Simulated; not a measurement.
# KHF2: a jump into a vacancy on the F sites, part 2 of 4

The task, for KHF2: relax the cell and estimate the barrier for vacancy migration on the F sites.

DFT PBE, scalar-relativistic, plane waves, PAW. Earlier steps stand in the parts before.

### 4 Changed: ecutwfc 400 eV

The input, input.yaml:

```yaml
crystal:
  lattice:
    - [-2.8751708015, 2.8751708015, 3.4630293696]
    - [2.8751708015, -2.8751708015, 3.4630293696]
    - [2.8751708015, 2.8751708015, -3.4630293696]
  atoms:
    - { symbol: K, position: [0.25, 0.25, 0.0] }
    - { symbol: K, position: [0.75, 0.75, 0.0] }
    - { symbol: H, position: [0.5, 0.0, 0.5] }
    - { symbol: H, position: [0.0, 0.5, 0.5] }
    - { symbol: F, position: [0.6413925318, 0.1413925318, 0.7827850636] }
    - { symbol: F, position: [0.1413925318, 0.3586074682, 0.5] }
    - { symbol: F, position: [0.3586074682, 0.8586074682, 0.2172149364] }
    - { symbol: F, position: [0.8586074682, 0.6413925318, 0.5] }
basis:
  ecutwfc: "400 eV"
kpoints:
  mp_grid: { grid: [6, 6, 6] }
hamiltonian:
  xc: pbe
scf:
  occupations: { method: gaussian, width: 0.02 }
output:
  forces: true
  eigenvalues: true
  stress: true
```

Launch:

```
$ dft run input.yaml --threads 4 --pin off --max-ram 9216MiB --backend cpu --events-out ev --progress --plain --runs-dir out
```

The log of the run:

```text
Warning: basis.ecutwfc = 400 eV is below the records' recommended 420 eV, and the density's cutoff is lower with it unless basis.ecutrho_ratio is high enough to keep the records' density cutoff: compare with a run at a higher cutoff
Warning: RAYON_NUM_THREADS=4 ignored (pool sized by the plan → 4); use --threads N
Engine: dft, x86_64-unknown-linux-gnu
Pseudopotentials: kind: paw
Pseudopotential: K, paw, valence charge 9, recommended cutoff 420 eV (normal), K.paw
Pseudopotential: H, paw, valence charge 1, recommended cutoff 420 eV (normal), H.paw
Pseudopotential: F, paw, valence charge 7, recommended cutoff 420 eV (normal), F.paw
Functional definition: PBE
  parameter kappa = 0.804
  parameter beta = 0.06672455060314922
  exchange = pbe_x(kappa = kappa, mu = beta*pi^2/3)
  correlation = pbe_c(beta = beta)
Crystal: 8 atoms, lattice volume = 114.510 Å³
Basis set: ecut = 400 eV, 2083 PW (Γ), exchange–correlation on 72×72×72 points (8 copies of the dense FFT grid, shifted against one another)
Bands: 32, of which v1, the nominal top of the filled ones, is band 24 counted from 1 (23 counted from 0)
Symmetry: 16 space group operations
Space group: I4/mcm (ITA 140), of the structure as read, at distance tolerance 4.9e-5 Å
k-points: 30 of 216
Non-local potential: K, projectors of the file, l = 0: 3, l = 1: 2, l = 2: 2
Non-local potential: H, projectors of the file, l = 0: 2, l = 1: 1
Non-local potential: F, projectors of the file, l = 0: 2, l = 1: 2, l = 2: 1
PAW form: soft (Blöchl's): semilocal exchange-correlation on the pseudo side does not see the compensation charge
PAW one-centre angular grid: K, 110 points (default); XC on 64 Gauss nodes
PAW one-centre angular grid: H, 110 points (default); XC on 64 Gauss nodes
PAW one-centre angular grid: F, 110 points (default); XC on 64 Gauss nodes
Initial density: superposition of atomic densities (neutral atoms: chi_scale 0, normalization atom), corrected by the library's trained network
Initial wavefunctions: pseudopotential atomic-orbital guess
Functional: x = pbe(κ = 0.804, μ = 0.2195149727645171), c = pbe(β = 0.06672455060314922)
SCF iter   1: F=—  HF=-6347.874959 eV  |F-HF|=—  |Δ(HF+E_count)|=         —  Δρ=1.21e-3  dr2=5.64e-4  ethr=1.77e-3  ⟨swp⟩=7.2  Hψ=4893  notcnv=0  defer=3
preconditioner: auto → Resta (q_TF=auto, 2.360 Å⁻¹)  ε∞=2.6  [insulator: Δε(μ)=6.903 eV  Ē_g=19.249 eV  σ=0.020 eV  W_gap=1.00  n_scr=18 (ndim 8)  ℏωp=24.0 eV  f_vac=0.143  D(μ)=0.00/eV (n_scr^D=0)  ε∞_Penn≈2.6]
SCF iter   2: F=—  HF=-6347.876053 eV  |F-HF|=—  |Δ(HF+E_count)|=   1.09e-3  Δρ=6.62e-4  dr2=1.46e-4  ethr=1.18e-6  ⟨swp⟩=2.7  Hψ=2152  notcnv=0  defer=73
SCF iter   3: F=—  HF=-6347.876586 eV  |F-HF|=—  |Δ(HF+E_count)|=   5.33e-4  Δρ=3.18e-4  dr2=7.67e-5  ethr=3.05e-7  ⟨swp⟩=2.0  Hψ=1683  notcnv=0  defer=44
automatic band count: iteration 3 solves 31 bands in place of 32: the levels show a gap, and the empty bands left out lie too high to hold charge; the band table lists the bands solved (type scf.n_extra_bands for more)
SCF iter   4: F=—  HF=-6347.876598 eV  |F-HF|=—  |Δ(HF+E_count)|=   1.20e-5  Δρ=6.02e-5  dr2=3.67e-6  ethr=1.60e-7  ⟨swp⟩=2.0  Hψ=1243  notcnv=0  defer=44
SCF iter   5: F=—  HF=-6347.876598 eV  |F-HF|=—  |Δ(HF+E_count)|=   2.57e-8  Δρ=2.26e-5  dr2=3.40e-7  ethr=7.66e-9  ⟨swp⟩=2.0  Hψ=1518  notcnv=0  defer=44
SCF iter   6: F=-6347.876598 eV  HF=-6347.876598 eV  |F-HF|=2.88e-8  |Δ(HF+E_count)|=   9.33e-8  Δρ=8.95e-6  dr2=5.55e-8  ethr=2.08e-10  ⟨swp⟩=9.1  Hψ=4150  notcnv=0
SCF 1 converged in 6 iterations: F = -6347.876598 eV  dr2 = 5.55e-8
SCF converged after 6 iterations
Free energy (F): -6347.876598 eV
Harris-Foulkes:  -6347.876598 eV  (|F-HF|=2.88e-8)
Internal energy: -6347.876598 eV  (E = F + TS)
E sigma→0 (E₀):  -6347.876598 eV
Fermi energy:    3.073037 eV
--- Per-component energies (eV) ---
  E_band       = -417.102199
  E_kinetic    = 1362.974226
  E_local      = -3677.390295  (includes V_loc(G=0)·N_el)
  E_nonlocal   = 320.644345
  E_hartree    = 1331.870373
  E_xc         = -609.316246
  E_vxc        = -764.395828  (∫ρ·V_xc dr)
  E_paw        = -2366.362803  (= ΣΔE_a)
  E_vpaw       = -322.693571  (= ΣTr[D̂ρ^β])
  E_aug_tail   = 0.006257  (compensation charges beyond the density's cutoff)
  E_ewald      = -2710.302455
  E_smearing   = -0.000000  (= −TS)
  E_closure    = 0.000000  (closes the sum)
  Σ components = -6347.876598   (vs F -6347.876598, Δ=0.00e0)
--- Forces (eV/Å), atoms counted from 1 ---
  atom   1  K     -0.00000000     0.00000000     0.00000000
  atom   2  K      0.00000000     0.00000000     0.00000000
  atom   3  H      0.00000000    -0.00000000     0.00000000
  atom   4  H      0.00000000     0.00000000     0.00000000
  atom   5  F      0.00280636     0.00280636     0.00000000
  atom   6  F     -0.00280636     0.00280636    -0.00000000
  atom   7  F     -0.00280636    -0.00280636     0.00000000
  atom   8  F      0.00280636    -0.00280636     0.00000000
  max |Σ_I F_I| component: 8.67e-19 eV/Å
--- Stress (GPa, compression-positive) ---
        0.010758       0.000000      -0.000000
        0.000000       0.010758      -0.000000
       -0.000000       0.000000       0.015498
  P = ⅓ Tr σ = 0.0123 GPa (0.123 kbar)
--- Band table (eV; the first three rows and the last of 30) ---
  k-point 0: bands = ["-26.0923", "-26.0038", "-20.7109", "-20.5648", "-19.5292", "-19.5292", "-9.8743", "-9.5907", "-9.5907", "-9.5220", "-9.5220", "-9.3346", "-4.9734", "-4.5746", "-1.4564", "-1.4564", "-1.3553", "-1.0370", "-0.7822", "-0.6386", "-0.6386", "-0.5289", "-0.5289", "-0.4236", "6.5212", "9.4571", "10.2505", "10.3390", "11.0819", "11.0819", "12.9582"]
  k-point 1: bands = ["-26.0879", "-26.0061", "-20.7018", "-20.5838", "-19.5311", "-19.5263", "-9.8633", "-9.5985", "-9.5509", "-9.5428", "-9.5214", "-9.3287", "-4.9150", "-4.6314", "-1.4302", "-1.3525", "-1.3041", "-1.0491", "-0.7899", "-0.7323", "-0.6862", "-0.6265", "-0.5271", "-0.4616", "6.9392", "9.5475", "10.3098", "10.5087", "10.8049", "11.2939", "11.8686"]
  k-point 2: bands = ["-26.0791", "-26.0105", "-20.6833", "-20.6203", "-19.5350", "-19.5226", "-9.8393", "-9.6139", "-9.5836", "-9.5223", "-9.4697", "-9.3171", "-4.7942", "-4.7097", "-1.3877", "-1.3785", "-1.3475", "-1.0718", "-0.7865", "-0.7839", "-0.7523", "-0.6032", "-0.5489", "-0.5335", "7.9894", "9.6998", "10.1621", "10.3071", "10.7831", "11.0090", "11.7565"]
  k-point 29: bands = ["-26.0600", "-26.0219", "-20.7227", "-20.5839", "-19.5481", "-19.5481", "-9.7994", "-9.5906", "-9.5906", "-9.4459", "-9.4459", "-9.2905", "-4.9581", "-4.4511", "-1.7877", "-1.4630", "-1.4630", "-1.1644", "-1.0508", "-0.6210", "-0.6210", "-0.5775", "-0.5775", "-0.3751", "9.1204", "9.5851", "10.1480", "10.5221", "10.5638", "11.6997", "11.6997"]
```

Run time: 1.1 s. Hardware: 4 threads of Intel Xeon Platinum 8375C at 2.90GHz (Ice Lake), shared host; peak memory 0.56 GiB.

| run | ending | energy change | pressure (GPa) | gap (eV) | force (eV/Å) | cycles | time |
| --- | --- | --- | --- | --- | --- | --- | --- |
| step 3 | converged | 0 | 0.0 | 6.90 | 0.00 | - | 11 s |
| variant | converged | +4.6 meV/atom | 0.0 | 6.90 | 0.00 | 6 | 1.1 s |

Changing the cutoff moves the energy by +4.6 meV/atom. The lower cutoff gives the higher energy: the smaller basis describes the state less well. The log warns that the cutoff is under what these potentials recommend, so the shift is basis error. 

### 5 The vacancy and the jump

The supercell lacks one F atom, at fractional position (0.141, 0.641, 0.000), and holds 15 atoms and a charge of +1 e on a uniform background. Atom 13 (F), 2.30 Å away, is to jump into the empty site. The cell is fixed.

(Part 2 of 4 ends here.)
